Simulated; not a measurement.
# LuPd: response to strain, displacements and fields, part 2 of 4

The task, for LuPd: find the equilibrium cell, relax to small forces and stress, get the zone-centre modes and compute the elastic constants.

DFT LDA, scalar-relativistic, plane waves, PAW. The steps go on from the part before.

### Step 3. Full relaxation

input.yaml reads:

```yaml
crystal:
  lattice:
    - [3.415, 0.0, 0.0]
    - [0.0, 3.415, 0.0]
    - [0.0, 0.0, 3.415]
  atoms:
    - { symbol: Lu, position: [0.0, 0.0, 0.0] }
    - { symbol: Pd, position: [0.5, 0.5, 0.5] }
basis:
  ecutwfc: 420
kpoints:
  mp_grid: { grid: [12, 12, 12] }
hamiltonian:
  xc: lda
scf:
  occupations: { method: gaussian, width: 0.1 }
output:
  forces: true
  stress: true
  eigenvalues: true
relax:
  adjacent_minimum: "off"
  f_tol: 0.005
  max_steps: 80
  cell: { stress_tol: 0.05 }
```

Launch:

```sh
> dft run input.yaml --threads 1 --pin off --max-ram 2560MiB --backend cpu --events-out ev --progress --plain --runs-dir out
```

Output:

```text
Warning: RAYON_NUM_THREADS=1 ignored (pool sized by the plan → 1); use --threads N
Engine: dft, x86_64-unknown-linux-gnu
Pseudopotentials: kind: paw
Pseudopotential: Lu, paw, valence charge 25, recommended cutoff 420 eV (normal), Lu.paw
Pseudopotential: Pd, paw, valence charge 18, recommended cutoff 420 eV (normal), Pd.paw
Functional definition: SPW92
  exchange = slater_x
  correlation = pw_c
Crystal: 2 atoms, lattice volume = 39.826 Å³
Basis set: ecut = 420 eV, 751 PW (Γ)
Bands: 26, of which v1, the nominal top of the filled ones, is band 22 counted from 1 (21 counted from 0)
Symmetry: 48 space group operations
Space group: Pm-3m (ITA 221), of the structure as read, at distance tolerance 3.4e-5 Å
k-points: 84 of 1728
Non-local potential: Lu, projectors of the file, l = 0: 3, l = 1: 2, l = 2: 2, l = 3: 3
Non-local potential: Pd, projectors of the file, l = 0: 2, l = 1: 2, l = 2: 2, l = 3: 1
PAW form: soft (Blöchl's): semilocal exchange-correlation on the pseudo side does not see the compensation charge
PAW frozen core: Lu, regenerated for the run's functional, and the local potential with it (the file was generated under x = pbe(κ = 0.804, μ = 0.2195149727645171), c = pbe(β = 0.06672455060314922))
PAW frozen core: Pd, regenerated for the run's functional, and the local potential with it (the file was generated under x = pbe(κ = 0.804, μ = 0.2195149727645171), c = pbe(β = 0.06672455060314922))
PAW one-centre angular grid: Lu, 590 points (default); XC on 64 Gauss nodes
PAW one-centre angular grid: Pd, 590 points (default); XC on 64 Gauss nodes
Initial density: superposition of atomic densities (neutral atoms: chi_scale 0, normalization atom), corrected by the library's trained network
Initial wavefunctions: pseudopotential atomic-orbital guess
Functional: x = slater, c = lda
SCF iter   1: F=—  HF=-21339.406087 eV  |F-HF|=—  |Δ(HF+E_count)|=         —  Δρ=1.30e-2  dr2=8.89e-2  ethr=1.77e-3  ⟨swp⟩=5.6  Hψ=10333  notcnv=0
preconditioner: auto → Kerker (q_TF=auto, 2.763 Å⁻¹)  [metal: Δε(μ)=0.058 eV  Ē_g=11.172 eV  σ=0.100 eV  W_gap=0.32  n_scr=18 (ndim 8)  ℏωp=33.8 eV  f_vac=0.000  D(μ)=1.48/eV (n_scr^D=6)]
SCF iter   2: F=—  HF=-21339.389340 eV  |F-HF|=—  |Δ(HF+E_count)|=   1.67e-2  Δρ=4.04e-3  dr2=3.35e-3  ethr=2.07e-4  ⟨swp⟩=2.5  Hψ=5035  notcnv=0  defer=24
SCF iter   3: F=—  HF=-21339.387205 eV  |F-HF|=—  |Δ(HF+E_count)|=   2.13e-3  Δρ=2.20e-3  dr2=8.62e-4  ethr=7.78e-6  ⟨swp⟩=3.0  Hψ=4424  notcnv=0  defer=24
SCF iter   4: F=—  HF=-21339.387035 eV  |F-HF|=—  |Δ(HF+E_count)|=   1.71e-4  Δρ=1.41e-3  dr2=3.84e-4  ethr=2.01e-6  ⟨swp⟩=2.4  Hψ=4060  notcnv=0  defer=24
SCF iter   5: F=—  HF=-21339.386991 eV  |F-HF|=—  |Δ(HF+E_count)|=   4.35e-5  Δρ=2.78e-4  dr2=3.53e-5  ethr=8.92e-7  ⟨swp⟩=2.0  Hψ=3834  notcnv=0  defer=24
SCF iter   6: F=—  HF=-21339.386985 eV  |F-HF|=—  |Δ(HF+E_count)|=   6.52e-6  Δρ=1.43e-4  dr2=6.65e-6  ethr=8.22e-8  ⟨swp⟩=2.0  Hψ=3885  notcnv=0  defer=24
SCF iter   7: F=—  HF=-21339.386983 eV  |F-HF|=—  |Δ(HF+E_count)|=   1.67e-6  Δρ=2.11e-5  dr2=1.22e-7  ethr=1.55e-8  ⟨swp⟩=2.3  Hψ=3949  notcnv=0  defer=24
SCF iter   8: F=-21339.386983 eV  HF=-21339.386983 eV  |F-HF|=4.49e-9  |Δ(HF+E_count)|=   5.21e-8  Δρ=4.53e-6  dr2=5.66e-9  ethr=2.33e-10  ⟨swp⟩=9.3  Hψ=13356  notcnv=0
SCF 1 converged in 8 iterations: F = -21339.386983 eV  dr2 = 5.66e-9
relax step   1: F+E_penalty+E_count = -21339.38698320 eV  Δ(F+E_penalty+E_count) = +0.000e0 eV  max|allowed force component| = 8.073e-29 eV/Å  Δτ_max = 0.0000 Å  P = -6.385 GPa  Ω = 39.826 Å³  (8 SCF iters, dr2 threshold 1.00e-7 eV, accepted)
Crystal: 2 atoms, lattice volume = 34.540 Å³
Basis set: ecut = 420 eV, 691 PW (Γ)
Initial density: handed on by an earlier stage of this run
Initial wavefunctions: those handed on with the density
SCF iter   1: F=—  HF=-21339.574407 eV  |F-HF|=—  |Δ(HF+E_count)|=         —  Δρ=4.79e-2  dr2=1.40e0  ethr=3.10e-3  ⟨swp⟩=6.7  Hψ=11339  notcnv=0
preconditioner: auto → Kerker (q_TF=auto, 2.830 Å⁻¹)  [metal: Δε(μ)=0.019 eV  Ē_g=11.576 eV  σ=0.100 eV  W_gap=0.11  n_scr=18 (ndim 8)  ℏωp=36.3 eV  f_vac=0.000  D(μ)=1.78/eV (n_scr^D=18)]
SCF iter   2: F=—  HF=-21339.412348 eV  |F-HF|=—  |Δ(HF+E_count)|=   1.62e-1  Δρ=2.44e-2  dr2=4.15e-1  ethr=3.10e-3  ⟨swp⟩=2.7  Hψ=4178  notcnv=0  defer=29
SCF iter   3: F=—  HF=-21339.401031 eV  |F-HF|=—  |Δ(HF+E_count)|=   1.13e-2  Δρ=1.38e-2  dr2=4.71e-2  ethr=9.65e-4  ⟨swp⟩=3.8  Hψ=5341  notcnv=0  defer=36
SCF iter   4: F=—  HF=-21339.331463 eV  |F-HF|=—  |Δ(HF+E_count)|=   6.96e-2  Δρ=6.10e-3  dr2=1.84e-2  ethr=1.10e-4  ⟨swp⟩=3.0  Hψ=6426  notcnv=0  defer=36
SCF iter   5: F=—  HF=-21339.324367 eV  |F-HF|=—  |Δ(HF+E_count)|=   7.10e-3  Δρ=1.53e-3  dr2=4.86e-4  ethr=4.28e-5  ⟨swp⟩=2.0  Hψ=3844  notcnv=0  defer=36
SCF iter   6: F=—  HF=-21339.324362 eV  |F-HF|=—  |Δ(HF+E_count)|=   5.33e-6  Δρ=9.64e-4  dr2=1.58e-4  ethr=1.13e-6  ⟨swp⟩=3.4  Hψ=4964  notcnv=0  defer=36
SCF iter   7: F=—  HF=-21339.324297 eV  |F-HF|=—  |Δ(HF+E_count)|=   6.53e-5  Δρ=1.99e-4  dr2=7.54e-6  ethr=3.68e-7  ⟨swp⟩=3.2  Hψ=4649  notcnv=0  defer=36
SCF iter   8: F=—  HF=-21339.324283 eV  |F-HF|=—  |Δ(HF+E_count)|=   1.36e-5  Δρ=2.69e-5  dr2=1.31e-7  ethr=4.65e-10  ⟨swp⟩=10.1  Hψ=17912  notcnv=0
SCF iter   9: F=—  HF=-21339.324283 eV  |F-HF|=—  |Δ(HF+E_count)|=   2.00e-7  Δρ=1.56e-5  dr2=6.17e-8  ethr=3.04e-10  ⟨swp⟩=7.4  Hψ=11626  notcnv=0
SCF iter  10: F=-21339.324283 eV  HF=-21339.324283 eV  |F-HF|=1.22e-9  |Δ(HF+E_count)|=   1.31e-7  Δρ=1.75e-6  dr2=9.56e-10  ethr=1.44e-10  ⟨swp⟩=7.0  Hψ=10699  notcnv=0
SCF 2 converged in 10 iterations: F = -21339.324283 eV  dr2 = 9.56e-10
relax step   2: F+E_penalty+E_count = -21339.32428294 eV  Δ(F+E_penalty+E_count) = +6.270e-2 eV  max|allowed force component| = 4.155e-29 eV/Å  Δτ_max = 0.0000 Å  P = +12.681 GPa  Ω = 34.540 Å³  energy of the carried Pulay correction = +1.545e-3 eV  (10 SCF iters, dr2 threshold 2.00e-7 eV, rejected (line search))
Crystal: 2 atoms, lattice volume = 37.885 Å³
Basis set: ecut = 420 eV, 739 PW (Γ)
iter 1 solved again at ethr=1.24e-3 eV; its pass at ethr=3.10e-3 eV (dr2=5.32e-1 eV) is discarded
SCF iter   1: F=—  HF=-21339.546396 eV  |F-HF|=—  |Δ(HF+E_count)|=         —  Δρ=2.78e-2  dr2=5.36e-1  ethr=1.24e-3  ⟨swp⟩=1.6  Hψ=13956  notcnv=0
preconditioner: auto → Kerker (q_TF=auto, 2.786 Å⁻¹)  [metal: Δε(μ)=0.044 eV  Ē_g=11.281 eV  σ=0.100 eV  W_gap=0.24  n_scr=18 (ndim 8)  ℏωp=34.7 eV  f_vac=0.000  D(μ)=1.53/eV (n_scr^D=18)]
SCF iter   2: F=—  HF=-21339.447663 eV  |F-HF|=—  |Δ(HF+E_count)|=   9.87e-2  Δρ=9.60e-3  dr2=2.81e-2  ethr=1.24e-3  ⟨swp⟩=3.0  Hψ=4225  notcnv=0
SCF iter   3: F=—  HF=-21339.439750 eV  |F-HF|=—  |Δ(HF+E_count)|=   7.91e-3  Δρ=5.91e-3  dr2=1.62e-2  ethr=6.53e-5  ⟨swp⟩=2.2  Hψ=4501  notcnv=0  defer=4
SCF iter   4: F=—  HF=-21339.435621 eV  |F-HF|=—  |Δ(HF+E_count)|=   4.13e-3  Δρ=3.07e-3  dr2=3.71e-3  ethr=3.77e-5  ⟨swp⟩=2.9  Hψ=4508  notcnv=0  defer=9
SCF iter   5: F=—  HF=-21339.433806 eV  |F-HF|=—  |Δ(HF+E_count)|=   1.81e-3  Δρ=8.12e-4  dr2=1.60e-4  ethr=8.64e-6  ⟨swp⟩=2.2  Hψ=4811  notcnv=0  defer=3
SCF iter   6: F=—  HF=-21339.433812 eV  |F-HF|=—  |Δ(HF+E_count)|=   5.73e-6  Δρ=3.51e-4  dr2=2.67e-5  ethr=3.72e-7  ⟨swp⟩=3.2  Hψ=4980  notcnv=0  defer=8
SCF iter   7: F=—  HF=-21339.433801 eV  |F-HF|=—  |Δ(HF+E_count)|=   1.14e-5  Δρ=1.63e-4  dr2=9.14e-6  ethr=6.20e-8  ⟨swp⟩=2.3  Hψ=4059  notcnv=0  defer=8
SCF iter   8: F=—  HF=-21339.433800 eV  |F-HF|=—  |Δ(HF+E_count)|=   6.38e-7  Δρ=5.35e-5  dr2=8.62e-7  ethr=2.13e-8  ⟨swp⟩=2.0  Hψ=3764  notcnv=0  defer=8
SCF iter   9: F=—  HF=-21339.433798 eV  |F-HF|=—  |Δ(HF+E_count)|=   2.10e-6  Δρ=1.84e-5  dr2=1.25e-7  ethr=2.01e-9  ⟨swp⟩=2.3  Hψ=3925  notcnv=0  defer=8
SCF iter  10: F=—  HF=-21339.433798 eV  |F-HF|=—  |Δ(HF+E_count)|=   2.65e-8  Δρ=2.73e-6  dr2=1.25e-9  ethr=2.90e-10  ⟨swp⟩=2.1  Hψ=3810  notcnv=0  defer=8
SCF iter  11: F=—  HF=-21339.433798 eV  |F-HF|=—  |Δ(HF+E_count)|=  2.87e-10  Δρ=8.13e-7  dr2=2.38e-10  ethr=2.91e-12  ⟨swp⟩=3.3  Hψ=5576  notcnv=0  defer=8
SCF iter  12: F=—  HF=-21339.433798 eV  |F-HF|=—  |Δ(HF+E_count)|=  2.91e-11  Δρ=1.68e-7  dr2=6.86e-12  ethr=1.00e-12  ⟨swp⟩=9.5  Hψ=17030  notcnv=0
SCF iter  13: F=-21339.433798 eV  HF=-21339.433798 eV  |F-HF|=3.64e-12  |Δ(HF+E_count)|=  1.46e-11  Δρ=5.15e-8  dr2=6.12e-13  ethr=1.00e-12  ⟨swp⟩=7.3  Hψ=12588  notcnv=0
SCF 3 converged in 13 iterations: F = -21339.433798 eV  dr2 = 6.12e-13
relax step   3: F+E_penalty+E_count = -21339.43379792 eV  Δ(F+E_penalty+E_count) = -4.681e-2 eV  max|allowed force component| = 1.772e-29 eV/Å  Δτ_max = 0.0000 Å  P = -1.001 GPa  Ω = 37.885 Å³  energy of the carried Pulay correction = +5.428e-4 eV  (13 SCF iters, accepted)
Crystal: 2 atoms, lattice volume = 37.545 Å³
iter 1 solved again at ethr=1.17e-5 eV; its pass at ethr=3.10e-3 eV (dr2=5.02e-3 eV) is discarded
SCF iter   1: F=—  HF=-21339.435881 eV  |F-HF|=—  |Δ(HF+E_count)|=         —  Δρ=2.83e-3  dr2=5.44e-3  ethr=1.17e-5  ⟨swp⟩=2.0  Hψ=10767  notcnv=0
preconditioner: auto → Kerker (q_TF=auto, 2.791 Å⁻¹)  [metal: Δε(μ)=0.057 eV  Ē_g=11.308 eV  σ=0.100 eV  W_gap=0.31  n_scr=18 (ndim 8)  ℏωp=34.8 eV  f_vac=0.000  D(μ)=1.50/eV (n_scr^D=18)]
SCF iter   2: F=—  HF=-21339.434936 eV  |F-HF|=—  |Δ(HF+E_count)|=   9.45e-4  Δρ=9.09e-4  dr2=2.29e-4  ethr=1.17e-5  ⟨swp⟩=2.0  Hψ=2850  notcnv=0
SCF iter   3: F=—  HF=-21339.434893 eV  |F-HF|=—  |Δ(HF+E_count)|=   4.31e-5  Δρ=5.37e-4  dr2=1.12e-4  ethr=5.32e-7  ⟨swp⟩=2.5  Hψ=4044  notcnv=0
SCF iter   4: F=—  HF=-21339.434871 eV  |F-HF|=—  |Δ(HF+E_count)|=   2.15e-5  Δρ=2.53e-4  dr2=1.94e-5  ethr=2.61e-7  ⟨swp⟩=2.6  Hψ=4437  notcnv=0
SCF iter   5: F=—  HF=-21339.434853 eV  |F-HF|=—  |Δ(HF+E_count)|=   1.83e-5  Δρ=7.76e-5  dr2=1.68e-6  ethr=4.52e-8  ⟨swp⟩=3.3  Hψ=4800  notcnv=0
SCF iter   6: F=—  HF=-21339.434853 eV  |F-HF|=—  |Δ(HF+E_count)|=  9.09e-11  Δρ=6.96e-5  dr2=1.49e-6  ethr=3.90e-9  ⟨swp⟩=3.0  Hψ=4979  notcnv=0
SCF iter   7: F=—  HF=-21339.434853 eV  |F-HF|=—  |Δ(HF+E_count)|=   2.81e-7  Δρ=2.90e-5  dr2=2.26e-7  ethr=3.45e-9  ⟨swp⟩=2.4  Hψ=3448  notcnv=0
SCF iter   8: F=-21339.434853 eV  HF=-21339.434853 eV  |F-HF|=1.84e-9  |Δ(HF+E_count)|=   7.06e-8  Δρ=1.54e-6  dr2=6.98e-10  ethr=4.65e-10  ⟨swp⟩=7.6  Hψ=12393  notcnv=0
SCF 4 converged in 8 iterations: F = -21339.434853 eV  dr2 = 6.98e-10
relax step   4: F+E_penalty+E_count = -21339.43485279 eV  Δ(F+E_penalty+E_count) = -1.055e-3 eV  max|allowed force component| = 1.361e-29 eV/Å  Δτ_max = 0.0000 Å  P = +0.108 GPa  Ω = 37.545 Å³  energy of the carried Pulay correction = +6.407e-4 eV  (8 SCF iters, dr2 threshold 2.00e-7 eV, accepted)
Crystal: 2 atoms, lattice volume = 37.577 Å³
iter 1 solved again at ethr=1.02e-7 eV; its pass at ethr=3.10e-3 eV (dr2=4.38e-5 eV) is discarded
SCF iter   1: F=—  HF=-21339.434864 eV  |F-HF|=—  |Δ(HF+E_count)|=         —  Δρ=2.65e-4  dr2=4.78e-5  ethr=1.02e-7  ⟨swp⟩=2.0  Hψ=10452  notcnv=0
preconditioner: auto → Kerker (q_TF=auto, 2.790 Å⁻¹)  [metal: Δε(μ)=0.051 eV  Ē_g=11.304 eV  σ=0.100 eV  W_gap=0.28  n_scr=18 (ndim 8)  ℏωp=34.8 eV  f_vac=0.000  D(μ)=1.51/eV (n_scr^D=18)]
SCF iter   2: F=—  HF=-21339.434858 eV  |F-HF|=—  |Δ(HF+E_count)|=   5.95e-6  Δρ=8.52e-5  dr2=2.04e-6  ethr=1.02e-7  ⟨swp⟩=2.0  Hψ=2846  notcnv=0
SCF iter   3: F=—  HF=-21339.434855 eV  |F-HF|=—  |Δ(HF+E_count)|=   2.89e-6  Δρ=5.03e-5  dr2=9.72e-7  ethr=4.76e-9  ⟨swp⟩=2.5  Hψ=3945  notcnv=0
SCF iter   4: F=—  HF=-21339.434855 eV  |F-HF|=—  |Δ(HF+E_count)|=   1.66e-7  Δρ=2.33e-5  dr2=1.64e-7  ethr=2.26e-9  ⟨swp⟩=2.8  Hψ=4698  notcnv=0
SCF iter   5: F=—  HF=-21339.434855 eV  |F-HF|=—  |Δ(HF+E_count)|=   1.47e-7  Δρ=6.98e-6  dr2=1.37e-8  ethr=6.80e-11  ⟨swp⟩=8.5  Hψ=13621  notcnv=0
SCF iter   6: F=-21339.434855 eV  HF=-21339.434855 eV  |F-HF|=1.07e-8  |Δ(HF+E_count)|=   1.95e-9  Δρ=6.09e-6  dr2=1.09e-8  ethr=3.18e-11  ⟨swp⟩=6.0  Hψ=10377  notcnv=0
SCF 5 converged in 6 iterations: F = -21339.434855 eV  dr2 = 1.09e-8
relax step   5: F+E_penalty+E_count = -21339.43485454 eV  Δ(F+E_penalty+E_count) = -1.747e-6 eV  max|allowed force component| = 8.086e-30 eV/Å  Δτ_max = 0.0000 Å  P = +0.002 GPa  Ω = 37.577 Å³  energy of the carried Pulay correction = +6.315e-4 eV  (6 SCF iters, dr2 threshold 2.93e-8 eV, accepted)
Initial wavefunctions: pseudopotential atomic-orbital guess (no wavefunctions were taken with the density)
iter 1 solved again at ethr=4.50e-8 eV; its pass at ethr=3.10e-3 eV (dr2=1.94e-5 eV) is discarded
SCF iter   1: F=—  HF=-21339.434271 eV  |F-HF|=—  |Δ(HF+E_count)|=         —  Δρ=5.47e-5  dr2=1.59e-7  ethr=4.50e-8  ⟨swp⟩=5.4  Hψ=20560  notcnv=0
preconditioner: auto → Kerker (q_TF=auto, 2.790 Å⁻¹)  [metal: Δε(μ)=0.052 eV  Ē_g=11.305 eV  σ=0.100 eV  W_gap=0.29  n_scr=18 (ndim 8)  ℏωp=34.8 eV  f_vac=0.000  D(μ)=1.51/eV (n_scr^D=18)]
SCF iter   2: F=—  HF=-21339.434271 eV  |F-HF|=—  |Δ(HF+E_count)|=   2.69e-8  Δρ=4.31e-5  dr2=3.36e-7  ethr=3.70e-10  ⟨swp⟩=3.6  Hψ=5990  notcnv=0
SCF iter   3: F=—  HF=-21339.434271 eV  |F-HF|=—  |Δ(HF+E_count)|=   1.36e-7  Δρ=2.45e-5  dr2=6.24e-8  ethr=3.70e-10  ⟨swp⟩=3.0  Hψ=4465  notcnv=0
SCF iter   4: F=—  HF=-21339.434271 eV  |F-HF|=—  |Δ(HF+E_count)|=   1.28e-8  Δρ=3.86e-6  dr2=3.28e-9  ethr=1.45e-10  ⟨swp⟩=2.0  Hψ=3782  notcnv=0
SCF iter   5: F=—  HF=-21339.434271 eV  |F-HF|=—  |Δ(HF+E_count)|=  9.06e-10  Δρ=1.15e-6  dr2=1.88e-10  ethr=7.63e-12  ⟨swp⟩=3.1  Hψ=4612  notcnv=0
SCF iter   6: F=—  HF=-21339.434271 eV  |F-HF|=—  |Δ(HF+E_count)|=  4.47e-10  Δρ=4.72e-7  dr2=3.54e-11  ethr=1.00e-12  ⟨swp⟩=2.7  Hψ=4078  notcnv=0
SCF iter   7: F=-21339.434271 eV  HF=-21339.434271 eV  |F-HF|=0.00e0  |Δ(HF+E_count)|=  1.46e-11  Δρ=8.79e-8  dr2=2.21e-12  ethr=1.00e-12  ⟨swp⟩=9.2  Hψ=15760  notcnv=0
SCF 6 converged in 7 iterations: F = -21339.434271 eV  dr2 = 2.21e-12
relax step   6: F+E_penalty+E_count = -21339.43427100 eV  Δ(F+E_penalty+E_count) = +5.835e-4 eV  max|allowed force component| = 1.022e-29 eV/Å  Δτ_max = 0.0000 Å  P = -0.004 GPa  Ω = 37.577 Å³  stress off target by 3.50e-3 GPa  SCF on the basis re-selected at this cell (its energy is not comparable with the rows above)  (7 SCF iters)
basis re-selected at this cell: Δ(F+E_penalty+E_count) = +5.835e-4 eV, ΔP = -0.006 GPa vs the last step (what re-selecting the basis moved, of the pressure what is left beyond the Pulay correction that the steps carried, after the strain that the cell walked since its last selection, with what the two solves' SCF thresholds leave and, on support functions, any second-order correction that the steps lacked; it is no measure of the basis error at this ecutwfc). This SCF's stress stands 3.50e-3 GPa from its target on what of the cell is left free (relax.cell.stress_tol is 5.00e-2 GPa) and its largest allowed force component is 1.02e-29 eV/Å (relax.f_tol is 5.00e-3 eV/Å): within both
SCF converged after 7 iterations
Free energy (F): -21339.434271 eV
Harris-Foulkes:  -21339.434271 eV  (|F-HF|=0.00e0)
Internal energy: -21339.426715 eV  (E = F + TS)
E sigma→0 (E₀):  -21339.430493 eV
Entropy (-TS):   -0.007556 eV (-3.778 meV/atom)
Fermi energy:    18.877102 eV
--- Per-component energies (eV) ---
  E_band       = -48.308488
  E_kinetic    = 938.067658
  E_local      = -7874.532154  (includes V_loc(G=0)·N_el)
  E_nonlocal   = 809.602630
  E_hartree    = 3270.233691
  E_xc         = -386.434693
  E_vxc        = -472.295101  (∫ρ·V_xc dr)
  E_paw        = -10760.044332  (= ΣΔE_a)
  E_vpaw       = 10.380951  (= ΣTr[D̂ρ^β])
  E_aug_tail   = 0.000219  (compensation charges beyond the density's cutoff)
  E_ewald      = -7339.319103
  E_core_change = 2.999369  (= ΣΔE_core)
  E_smearing   = -0.007556  (= −TS)
  E_closure    = 0.000000  (closes the sum)
  Σ components = -21339.434271   (vs F -21339.434271, Δ=0.00e0)
--- Forces (eV/Å), atoms counted from 1 ---
  atom   1  Lu     0.00000000     0.00000000     0.00000000
  atom   2  Pd     0.00000000    -0.00000000    -0.00000000
  max |Σ_I F_I| component: 1.95e-29 eV/Å
--- Stress (GPa, compression-positive) ---
       -0.003502       0.000000       0.000000
        0.000000      -0.003502      -0.000000
        0.000000      -0.000000      -0.003502
  P = ⅓ Tr σ = -0.0035 GPa (-0.035 kbar)
--- Band table (eV; the first three rows and the last of 84) ---
  k-point 0: bands = ["-65.9583", "-37.2521", "-31.7367", "-31.7367", "-31.7367", "-7.8218", "-7.8218", "-7.8218", "11.4497", "13.9331", "13.9331", "13.9331", "13.9468", "13.9468", "13.9468", "13.9752", "13.9752", "13.9781", "15.8102", "15.8102", "15.8102", "20.5564", "20.5564", "24.9370", "24.9370", "24.9370"]
  k-point 1: bands = ["-65.9583", "-37.2512", "-31.7380", "-31.7365", "-31.7365", "-7.8497", "-7.8202", "-7.8202", "11.5877", "13.8485", "13.9302", "13.9323", "13.9323", "13.9462", "13.9462", "13.9707", "14.0634", "14.1039", "15.8027", "15.8027", "15.8354", "20.4690", "20.5743", "24.2277", "24.2277", "24.8871"]
  k-point 2: bands = ["-65.9581", "-37.2487", "-31.7416", "-31.7361", "-31.7361", "-7.9250", "-7.8158", "-7.8158", "11.9884", "13.7804", "13.9166", "13.9226", "13.9226", "13.9512", "13.9517", "13.9517", "14.2742", "14.2983", "15.7839", "15.7839", "15.9041", "20.2250", "20.5358", "23.2140", "23.2140", "24.7512"]
  k-point 83: bands = ["-65.9552", "-37.2058", "-31.7557", "-31.7557", "-31.7557", "-8.1270", "-8.1270", "-8.1270", "13.8984", "13.9279", "13.9279", "13.9279", "13.9835", "13.9835", "13.9835", "15.0256", "15.0256", "15.0256", "16.7166", "16.7166", "17.4788", "17.4788", "17.4788", "23.4381", "26.1903", "26.1903"]
--- Relaxed structure (5 steps of the walk, 4 accepted, 1 SCFs on fresh bases) ---
  F+E_penalty+E_count = -21339.43427100 eV   max|allowed force component| = 1.022e-29 eV/Å   (the final SCF, on the basis selected at the relaxed cell)
  cell:  # Å, volume = 37.5766 Å³
    - [3.3494423296700133, 4.152786442584977e-34, 5.175936725540696e-34]
    - [1.7634296053295628e-33, 3.3494423296700133, 1.2839532962581572e-34]
    - [7.74384331805701e-34, 1.2839532962581572e-34, 3.3494423296700133]
  atoms:
    - { symbol: Lu, position: [-4.808628515023851e-48, 1.3758020473540462e-47, 1.175442525894719e-47] }
    - { symbol: Pd, position: [0.5, 0.5, 0.5] }
```

It took 20 s on 1 thread of an x86-64 CPU, shared host; peak memory 0.4 GiB.

The steps of the relaxation:

| step | energy from step 1 (eV/cell) | largest force component (eV/Å) | pressure (GPa) | volume (Å³) |
| --- | --- | --- | --- | --- |
| 1 | 0.0000 | 0.0000 | -6.38 | 39.83 |
| 2 | 0.0627 | 0.0000 | 12.68 | 34.54 |
| 3 | -0.0468 | 0.0000 | -1.00 | 37.88 |
| 4 | -0.0479 | 0.0000 | 0.11 | 37.54 |
| 5 | -0.0479 | 0.0000 | 0.00 | 37.58 |
| 6 | -0.0473 | 0.0000 | 0.00 | 37.58 |

Step 1 is the start. Step 6 repeats the geometry before it on a plane-wave basis chosen anew for that cell, so its energy need not be comparable with the rows above. Step 2 was tried and not accepted.

|  | before | after | change |
| --- | --- | --- | --- |
| a (Å) | 3.415 | 3.349 | -1.9 % |
| b (Å) | 3.415 | 3.349 | -1.9 % |
| c (Å) | 3.415 | 3.349 | -1.9 % |
| volume (Å³/atom) | 19.91 | 18.79 | -5.6 % |
| shortest distance (Å) | 2.957 | 2.901 | -1.9 % |
| space group (0.01 Å) | Pm-3m | Pm-3m | same |

Forces and stress were held to the start's 48 operations: a distortion of lower symmetry was not tested.

(Part 2 of 4 ends here.)
